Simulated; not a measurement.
# BBrH₃OSi radical: one molecule under many settings

How do the results and run time of BBrH₃OSi radical respond when the settings are drawn wide?

The runs use an electronic-structure code, Gaussian basis; the settings change from run to run.

### 1 The relaxed structure

An earlier PBE0-D4 in a triple-zeta def2 set relaxation fixed the geometry.

SMILES `[SiH3]O[B]Br`, 7 atoms, charge 0, spin multiplicity 2.

Atoms are counted from 1 here; the program's logs count them from 0.

Bond lengths: Si1–O2 1.677 Å, Si1–H5 1.480 Å, Si1–H6 1.478 Å, Si1–H7 1.480 Å, O2–B3 1.316 Å, B3–Br4 1.934 Å. Angles: O2–Si1–H5 109.0°, O2–Si1–H6 105.7°, O2–Si1–H7 109.0°, H5–Si1–H6 111.0°, H5–Si1–H7 111.0°, H6–Si1–H7 111.0°, Si1–O2–B3 135.5°, O2–B3–Br4 124.7°.

### 2 LC-wPBE/cc-pVTZ

Set apart from the defaults: the search for lower states set to light.

The input, in.yaml:

```yaml
crystal:
  periodic: [false, false, false]
  atoms:
    - {symbol: Si, position_ang: [0.147356, 0.893463, -0.014552]}
    - {symbol: O, position_ang: [-0.619925, -0.365439, 0.784822]}
    - {symbol: B, position_ang: [-0.696596, -1.669645, 0.627005]}
    - {symbol: Br, position_ang: [0.183360, -2.661939, -0.781144]}
    - {symbol: H, position_ang: [-0.341588, 0.946544, -1.410838]}
    - {symbol: H, position_ang: [-0.221322, 2.120332, 0.722856]}
    - {symbol: H, position_ang: [1.610014, 0.668684, 0.026051]}
basis:
  gaussian: {orbitals: cc-pVTZ}
magnetization: {spin_polarized: true, initial_magnetization: 1}
hamiltonian: {xc: {name: LC-wPBE}}
scf: {lower_state_search: light}
```

Command:

```sh
$ dft run in.yaml --threads 4 --pin off --events-out ev --progress --plain --max-ram 10444MiB
```

The program printed:

```text
Functional definition: LC-wPBE
  name "LC-wPBE"
  cite "Vydrov & Scuseria, J. Chem. Phys. 125, 234109 (2006) doi:10.1063/1.2409292"
  cite "Heyd & Scuseria, J. Chem. Phys. 120, 7274 (2004) doi:10.1063/1.1668634"
  cite "Ernzerhof & Perdew, J. Chem. Phys. 109, 3313 (1998) doi:10.1063/1.476928"
  cite "Perdew, Burke & Ernzerhof, Phys. Rev. Lett. 77, 3865 (1996) doi:10.1103/PhysRevLett.77.3865"
  parent pbe
  parameter omega = 0.4/bohr
  exchange = pbe_x_sr(omega) + exact_x_lr(omega)
  correlation = pbe_c
1208 factors; their error is unknown
357 factors; integrals over basis functions are off by at most 4.6e-5 eV
mean field evaluation 1: about -80681.9463 eV, gradient 3.3e1 eV
mean field evaluation 2: about -80680.9607 eV, gradient 3.9e1 eV
mean field evaluation 4: about -80685.7507 eV, gradient 8.9e-1 eV
mean field evaluation 8: about -80685.7691 eV, gradient 7.1e-2 eV
mean field evaluation 16: about -80685.7348 eV, gradient 8.3e-5 eV
mean field -80685.73482080 eV, -2965.1460639091 hartree, gradient 2.1e-5 eV, S^2 0.753820; 0 other end points of the search recorded, 0 dependent functions left out
reference -80685.73482081 eV, -2965.1460639093 hartree; 33, 32 occupied and 146, 147 virtual orbitals, 1208 factors
Total energy: -80685.73482081 eV, -2965.1460639093 hartree
```

Wall time 1.9 s (4 threads of Intel Xeon 6975P-C, shared host).

⟨S²⟩ 0.754.

### 3 RPBE/ANO-RCC-VTZP

in.yaml: that of step 2 with these lines changed.

```diff
@@ -11,5 +11,4 @@
 basis:
-  gaussian: {orbitals: cc-pVTZ}
+  gaussian: {orbitals: ANO-RCC-VTZP}
 magnetization: {spin_polarized: true, initial_magnetization: 1}
-hamiltonian: {xc: {name: LC-wPBE}}
-scf: {lower_state_search: light}
+hamiltonian: {xc: {name: RPBE}}
```

Launched as before.

The program printed:

```text
Functional definition: RPBE
  name "RPBE"
  cite "Hammer, Hansen & Nørskov, Phys. Rev. B 59, 7413 (1999) doi:10.1103/PhysRevB.59.7413"
  cite "Perdew, Burke & Ernzerhof, Phys. Rev. Lett. 77, 3865 (1996) doi:10.1103/PhysRevLett.77.3865"
  parameter kappa = 0.804
  parameter beta = 0.06672455060314922
  exchange = rpbe_x(kappa = kappa, mu = beta*pi^2/3)
  correlation = pbe_c(beta = beta)
1414 factors; their error is unknown
mean field evaluation 1: about -81581.5101 eV, gradient 4.2e1 eV
mean field evaluation 2: about -81539.0617 eV, gradient 1.1e2 eV
mean field evaluation 4: about -81587.3582 eV, gradient 8.9e0 eV
mean field evaluation 8: about -81587.7982 eV, gradient 1.0e-1 eV
mean field evaluation 16: about -81587.7483 eV, gradient 9.8e-5 eV
mean field -81587.74832701 eV, -2998.2944488555 hartree, gradient 2.1e-5 eV, S^2 0.753416; 0 other end points of the search recorded, 0 dependent functions left out
reference -81587.74838329 eV, -2998.2944509238 hartree; 33, 32 occupied and 146, 147 virtual orbitals, 1414 factors
Total energy: -81587.74838329 eV, -2998.2944509238 hartree
Relativity: scalar
```

Run time: 2.3 s. Hardware: 4 threads of Intel Xeon 6975P-C, shared host.

⟨S²⟩ 0.753.

### 4 wB97X-V/def2-SVP

in.yaml: that of step 3 with these lines changed.

```diff
@@ -11,4 +11,4 @@
 basis:
-  gaussian: {orbitals: ANO-RCC-VTZP}
+  gaussian: {orbitals: def2-SVP}
 magnetization: {spin_polarized: true, initial_magnetization: 1}
-hamiltonian: {xc: {name: RPBE}}
+hamiltonian: {xc: {name: wB97X-V}}
```

The command is unchanged.

The program printed:

```text
Functional definition: wB97X-V
  name "wB97X-V"
  cite "Mardirossian & Head-Gordon, Phys. Chem. Chem. Phys. 16, 9904 (2014) doi:10.1039/C3CP54374A"
  cite "Becke, J. Chem. Phys. 107, 8554 (1997) doi:10.1063/1.475007"
  cite "Vydrov & Van Voorhis, J. Chem. Phys. 133, 244103 (2010) doi:10.1063/1.3521275"
  parameter omega = 0.3/bohr
  parameter cx = 0.167
  parameter cx1 = 0.603
  parameter cx2 = 1.194
  parameter css0 = 0.556
  parameter css1 = -0.257
  parameter cos0 = 1.219
  parameter cos1 = -1.850
  parameter b = 6.0
  parameter c = 0.01
  exchange = spin_sum(e_x_unif_sr(omega)*poly(b97_u_x, 1 - cx, cx1, cx2)) + cx*exact_x_sr(omega) + exact_x_lr(omega)
  correlation = spin_sum(e_c_pw_same_spin*poly(b97_u_same, css0, css1))
      + integral(e_c_pw_opposite_spin*poly(b97_u_opposite, cos0, cos1)) + vv10(b, c)
892 factors; integrals over basis functions are off by at most 1.2e-3 eV
250 factors; integrals over basis functions are off by at most 5.3e-6 eV
mean field evaluation 1: about -80672.4580 eV, gradient 2.7e1 eV
mean field evaluation 2: about -80671.8285 eV, gradient 3.3e1 eV
mean field evaluation 4: about -80675.4598 eV, gradient 7.6e-1 eV
mean field evaluation 8: about -80675.5118 eV, gradient 1.6e-1 eV
mean field evaluation 16: about -80675.5124 eV, gradient 3.8e-4 eV
mean field -80675.51239121 eV, -2964.7703965507 hartree, gradient 4.0e-5 eV, S^2 0.752257; 0 other end points of the search recorded, 0 dependent functions left out
reference -80675.51239022 eV, -2964.7703965143 hartree; 33, 32 occupied and 60, 61 virtual orbitals, 892 factors
Total energy: -80675.51239022 eV, -2964.7703965143 hartree
```

Run time: 2.7 s. Hardware: 4 threads of Intel Xeon 6975P-C, shared host; peak memory 0.42 GiB.

⟨S²⟩ 0.752.

### 5 SVWN5/aug-pcseg-2

Options: charge +1, multiplicity 1, relativity set to scalar.

in.yaml: that of step 4 with these lines changed.

```diff
@@ -11,4 +11,5 @@
 basis:
-  gaussian: {orbitals: def2-SVP}
-magnetization: {spin_polarized: true, initial_magnetization: 1}
-hamiltonian: {xc: {name: wB97X-V}}
+  gaussian: {orbitals: aug-pcseg-2}
+total_charge: 1
+hamiltonian: {xc: {name: SVWN5}, pseudopotentials: {relativity: scalar}}
+output: {forces: true}
```

Same command.

The program printed:

```text
Functional definition: SVWN5
  name "SVWN5"
  cite "Dirac, Proc. Camb. Phil. Soc. 26, 376 (1930) doi:10.1017/S0305004100016108"
  cite "Slater, Phys. Rev. 81, 385 (1951) doi:10.1103/PhysRev.81.385"
  cite "Vosko, Wilk & Nusair, Can. J. Phys. 58, 1200 (1980) doi:10.1139/p80-159"
  exchange = slater_x
  correlation = vwn5_c
1334 factors; their error is unknown
mean field evaluation 1: about -81217.5247 eV, gradient 9.5e1 eV
mean field evaluation 2: about -81080.3015 eV, gradient 2.1e2 eV
mean field evaluation 4: about -81221.6136 eV, gradient 6.5e1 eV
mean field evaluation 8: about -81233.7299 eV, gradient 1.9e-1 eV
mean field evaluation 16: about -81233.6765 eV, gradient 2.5e-3 eV
mean field -81233.67648542 eV, -2985.2825486756 hartree, gradient 1.5e-5 eV, S^2 0.000000; 0 other end points of the search recorded, 0 dependent functions left out
the calculation of the forces begins
reference -81233.67654377 eV, -2985.2825508201 hartree; 32, 32 occupied and 238, 238 virtual orbitals, 1334 factors
Total energy: -81233.67654377 eV, -2985.2825508201 hartree
Relativity: scalar
Atom 0 at     0.147356     0.893463    -0.014552 Å, force     0.684263     2.016724    -0.532787 eV/Å
Atom 1 at    -0.619925    -0.365439     0.784822 Å, force    -1.491737    -5.010858     1.037616 eV/Å
Atom 2 at    -0.696596    -1.669645     0.627005 Å, force     2.669150     3.445452    -2.969369 eV/Å
Atom 3 at     0.183360    -2.661939    -0.781144 Å, force    -1.600268     0.322438     2.261690 eV/Å
Atom 4 at    -0.341588     0.946544    -1.410838 Å, force    -0.226792    -0.333818    -0.056005 eV/Å
Atom 5 at    -0.221322     2.120332     0.722856 Å, force    -0.088608    -0.068286     0.107605 eV/Å
Atom 6 at     1.610014     0.668684     0.026051 Å, force     0.053992    -0.371653     0.151249 eV/Å
Dipole moment:    -0.212688     0.200062     0.332445 e Å
```

Wall time 1.8 s (4 threads of Intel Xeon 6975P-C, shared host); peak memory 0.42 GiB.

Largest force 5.330 eV/Å.

### 6 wB97/def2-mTZVP

Set apart from the defaults: charge -1, multiplicity 1, atoms shaken by 0.08 Å, a grid of angular degree 23.

The input, in.yaml:

```yaml
crystal:
  periodic: [false, false, false]
  atoms:
    - {symbol: Si, position_ang: [0.133492, 0.850336, 0.024971]}
    - {symbol: O, position_ang: [-0.760355, -0.471888, 0.684536]}
    - {symbol: B, position_ang: [-0.734202, -1.668521, 0.570864]}
    - {symbol: Br, position_ang: [0.190642, -2.517573, -0.635620]}
    - {symbol: H, position_ang: [-0.285338, 1.024351, -1.462628]}
    - {symbol: H, position_ang: [-0.284886, 2.109983, 0.765761]}
    - {symbol: H, position_ang: [1.539159, 0.631449, 0.093516]}
basis:
  gaussian: {orbitals: def2-mTZVP, final_grid: {core_spheres: 8, valence_spheres: 7, degree: 23}}
total_charge: -1
hamiltonian: {xc: {name: wB97}}
```

Launched as before.

The program printed:

```text
Functional definition: wB97
  name "wB97"
  cite "Chai & Head-Gordon, J. Chem. Phys. 128, 084106 (2008) doi:10.1063/1.2834918"
  cite "Becke, J. Chem. Phys. 107, 8554 (1997) doi:10.1063/1.475007"
  parameter omega = 0.4/bohr
  parameter cx1 = 1.13116
  parameter cx2 = -2.74915
  parameter cx3 = 12.0900
  parameter cx4 = -5.71642
  parameter css1 = -2.55352
  parameter css2 = 11.8926
  parameter css3 = -26.9452
  parameter css4 = 17.0927
  parameter cos1 = 3.99051
  parameter cos2 = -17.0066
  parameter cos3 = 1.07292
  parameter cos4 = 8.88211
  # The coefficients of nought are those of the uniform gas.
  exchange = spin_sum(e_x_unif_sr(omega)*poly(b97_u_x, 1, cx1, cx2, cx3, cx4)) + exact_x_lr(omega)
  correlation = spin_sum(e_c_pw_same_spin*poly(b97_u_same, 1, css1, css2, css3, css4))
      + integral(e_c_pw_opposite_spin*poly(b97_u_opposite, 1, cos1, cos2, cos3, cos4))
1038 factors; their error is unknown
375 factors; integrals over basis functions are off by at most 1.3e-5 eV
mean field evaluation 1: about -80697.8889 eV, gradient 3.0e1 eV
mean field evaluation 2: about -80698.5360 eV, gradient 2.8e1 eV
mean field evaluation 4: about -80699.8351 eV, gradient 1.7e0 eV
mean field evaluation 8: about -80699.8546 eV, gradient 6.5e-2 eV
mean field evaluation 16: about -80699.8265 eV, gradient 2.1e-4 eV
mean field -80699.82647710 eV, -2965.6639227266 hartree, gradient 4.5e-5 eV, S^2 0.000000; 0 other end points of the search recorded, 0 dependent functions left out
reference -80699.82646703 eV, -2965.6639223565 hartree; 33, 33 occupied and 77, 77 virtual orbitals, 1038 factors
Total energy: -80699.82646703 eV, -2965.6639223565 hartree
```

It took 0.6 s on 4 threads of Intel Xeon 6975P-C, shared host.

(Continued in part 2 of 2.)
